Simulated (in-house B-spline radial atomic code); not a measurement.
# Re³⁸⁺: ionisation energy by several methods

Wanted: one ionisation energy, Re³⁸⁺ to configuration [Ar] 3d10 4s2 4p6, up the ladder of functionals.

Program: in-house B-spline radial atomic code version 1. Level of theory: scalar-relativistic (X2C), several functionals, spin-polarised; spherical all-electron atom at the radial basis limit. These are calculated values, not measurements, unless marked.

## Step 1: What is computed

```
element       : rhenium (Z = 75)
charge        : +38
electrons     : 37
configuration : [Kr] 4d1
nucleus       : Fermi, rms radius 5.370 fm
```

Outer shells as boxes (Hund's rule):

[Kr] 4d1
```
[Kr] core
4d [↑ ][  ][  ][  ][  ]
```

Where spins are not typed, each open shell is filled with up spins first.

## Step 2: LDA (VWN5)

Input settings:

```ini
Z = 75
electrons = 37.0
configuration = [Kr] 4d1
hamiltonian = x2c
method = lda,vwn
spin_polarised = True
nucleus = fermi
rms_radius = 5.3698
mass_number = 187
atomic_mass = 186.955752217
speed_of_light = 137.035999084
```

Results of the run (chosen fields of its result record, rounded):

```text
{
  "status": "converged",
  "scf [iteration, energy, orbital gradient]": [
    [1, -15688.9756308, 8.52],
    [2, -15806.1122727, 1.86],
    [3, -15811.8833291, 0.721],
    [4, -15812.770239, 0.277],
    [5, -15812.9160968, 0.0648],
    [6, -15812.924863, 0.000575],
    [7, -15812.9248638, 4.29e-06],
    [8, -15812.9248638, 1.18e-07]
  ],
  "energy [hartree]": {"total": -15812.9248638, "kinetic": 18002.865139, "nuclear": -37164.7362392, "coulomb": 3608.08290626, "xc": -259.136669831},
  "orbitals [hartree, bohr; first row names the columns]": [
    ["name", "occ", "eps", "<r>", "<r^2>", "<1/r>", "r_max"],
    ["1s up", 1.0, -2683.3483, 0.017243, 0.00041731, 97.495, 0.010297],
    ["1s down", 1.0, -2683.3466, 0.017243, 0.00041731, 97.495, 0.010297],
    ["2s up", 1.0, -516.25243, 0.075426, 0.006792, 22.809, 0.064406],
    ["2s down", 1.0, -516.20998, 0.075424, 0.0067918, 22.81, 0.064404],
    ["2p up", 3.0, -460.10471, 0.067743, 0.0056228, 19.019, 0.052427],
    ["2p down", 3.0, -460.06916, 0.067741, 0.0056224, 19.02, 0.052424],
    ["3s up", 1.0, -164.94772, 0.19504, 0.04358, 8.3017, 0.18139],
    ["3s down", 1.0, -164.91779, 0.19501, 0.043565, 8.3027, 0.18139],
    ["3p up", 3.0, -148.25937, 0.19453, 0.043905, 7.2926, 0.17899],
    ["3p down", 3.0, -148.22771, 0.19449, 0.043886, 7.2936, 0.17899],
    ["3d up", 5.0, -129.05377, 0.17609, 0.036185, 6.7894, 0.14533],
    ["3d down", 5.0, -129.01439, 0.17607, 0.036173, 6.7897, 0.14535],
    ["4s up", 1.0, -74.662599, 0.39775, 0.17801, 3.8805, 0.3903],
    ["4s down", 1.0, -74.552134, 0.39778, 0.17805, 3.88, 0.39024],
    ["4p up", 3.0, -68.470597, 0.40916, 0.18952, 3.5062, 0.40139],
    ["4p down", 3.0, -68.3615, 0.40923, 0.18959, 3.5053, 0.40135],
    ["4d up", 1.0, -60.997311, 0.40834, 0.19068, 3.2567, 0.39575]
  ],
  "sum_r [bohr^k]": {"-1": 515.0369, "1": 7.568737, "2": 2.444535},
  "ionisation_energy [hartree]": 62.0071118
}
```

It took 0.15 s on 1 thread, shared host.

The run also solves the next ion with the same method; the record keeps the difference, ionisation_energy.

## Step 3: revTPSS, a meta-GGA

Changes to the settings of step 2:

```diff
@@ -4,3 +4,3 @@
 hamiltonian = x2c
-method = lda,vwn
+method = revtpss,revtpss
 spin_polarised = True
```

From the record:

```text
{
  "status": "converged",
  "iterations": 7,
  "energy [hartree]": {"total": -15822.2360563, "kinetic": 18019.3611838, "nuclear": -37181.4554263, "coulomb": 3608.39226129, "xc": -268.534075141},
  "orbitals [hartree, bohr; first row names the columns]": [
    ["name", "occ", "eps", "<r>"],
    ["1s up", 1.0, -2687.5818, 0.017222],
    ["1s down", 1.0, -2687.5814, 0.017222],
    ["2s up", 1.0, -516.855, 0.075354],
    ["2s down", 1.0, -516.81599, 0.075351],
    ["2p up", 3.0, -460.22095, 0.067733],
    ["2p down", 3.0, -460.18824, 0.06773],
    ["3s up", 1.0, -165.21318, 0.19475],
    ["3s down", 1.0, -165.19951, 0.19472],
    ["3p up", 3.0, -148.3574, 0.19438],
    ["3p down", 3.0, -148.33712, 0.19434],
    ["3d up", 5.0, -129.05628, 0.17607],
    ["3d down", 5.0, -129.01747, 0.17606],
    ["4s up", 1.0, -74.778127, 0.39783],
    ["4s down", 1.0, -74.649568, 0.39792],
    ["4p up", 3.0, -68.523632, 0.40931],
    ["4p down", 3.0, -68.395469, 0.40946],
    ["4d up", 1.0, -60.973917, 0.40874]
  ],
  "sum_r [bohr^k]": {"-1": 515.3032, "1": 7.568603, "2": 2.444437},
  "ionisation_energy [hartree]": 61.9741553
}
```

It took 0.26 s on 1 thread, shared host.

Meta-GGA runs start from a PBE run whose iterations are not counted.

## Step 4: TPSS, a meta-GGA

Changes to the settings of step 3:

```diff
@@ -4,3 +4,3 @@
 hamiltonian = x2c
-method = revtpss,revtpss
+method = tpss,tpss
 spin_polarised = True
```

From the record:

```text
{
  "status": "converged",
  "iterations": 7,
  "energy [hartree]": {"total": -15823.8867436, "kinetic": 18021.5467002, "nuclear": -37183.7887957, "coulomb": 3608.55580059, "xc": -270.200448736},
  "orbitals [hartree, bohr; first row names the columns]": [
    ["name", "occ", "eps", "<r>"],
    ["1s up", 1.0, -2687.5049, 0.017224],
    ["1s down", 1.0, -2687.505, 0.017224],
    ["2s up", 1.0, -516.87453, 0.075348],
    ["2s down", 1.0, -516.83446, 0.075345],
    ["2p up", 3.0, -460.31957, 0.067716],
    ["2p down", 3.0, -460.28645, 0.067713],
    ["3s up", 1.0, -165.23986, 0.19473],
    ["3s down", 1.0, -165.22644, 0.19471],
    ["3p up", 3.0, -148.39571, 0.19434],
    ["3p down", 3.0, -148.37676, 0.19431],
    ["3d up", 5.0, -129.05777, 0.17608],
    ["3d down", 5.0, -129.02039, 0.17608],
    ["4s up", 1.0, -74.772782, 0.3978],
    ["4s down", 1.0, -74.641271, 0.39787],
    ["4p up", 3.0, -68.525181, 0.40931],
    ["4p down", 3.0, -68.394939, 0.40945],
    ["4d up", 1.0, -60.9712, 0.40886]
  ],
  "sum_r [bohr^k]": {"-1": 515.3342, "1": 7.568445, "2": 2.444405},
  "ionisation_energy [hartree]": 61.9715776
}
```

Run time: 0.26 s. Hardware: 1 thread, shared host.

## Step 5: Results

| method | rung | total energy (hartree) | ΔSCF (eV) | −ε highest (eV) | ΔSCF less tabulated (eV) |
| --- | --- | --- | --- | --- | --- |
| LDA (VWN5) | LDA | -15812.9249 | 1687.30 | 1659.82 (4d up) | -8.70 |
| revTPSS | meta-GGA | -15822.2361 | 1686.40 | 1659.18 (4d up) | -9.60 |
| TPSS | meta-GGA | -15823.8867 | 1686.33 | 1659.11 (4d up) | -9.67 |

Against the tabulated ionisation energy, 1696 ± 4 eV (tabulated theoretical; NIST Atomic Spectra Database), the best here is LDA (VWN5) (-8.70 eV) and the worst TPSS (-9.67 eV, or 0.57 %). All methods miss on the same side by much the same amount, which points to something that they share. Relativistic terms that these runs lack can be as large as the gaps between close methods, so the nearest may be so by luck. Spin-orbit coupling is left out. Open shells are averaged (over orientations, and over spins where the run is restricted), while tables refer to the lowest levels.

Members of this set that are not shown: 4 used exact exchange with fractional occupations of an open shell, which is unsound here.

What each method cost (CPU seconds, one thread, shared host; runs marked * also made radial tables):

| method | CPU time | miss (eV) |
| --- | --- | --- |
| LDA (VWN5) | 0.15 s | -8.70 |
| revTPSS | 0.26 s | -9.60 |
| TPSS | 0.26 s | -9.67 |
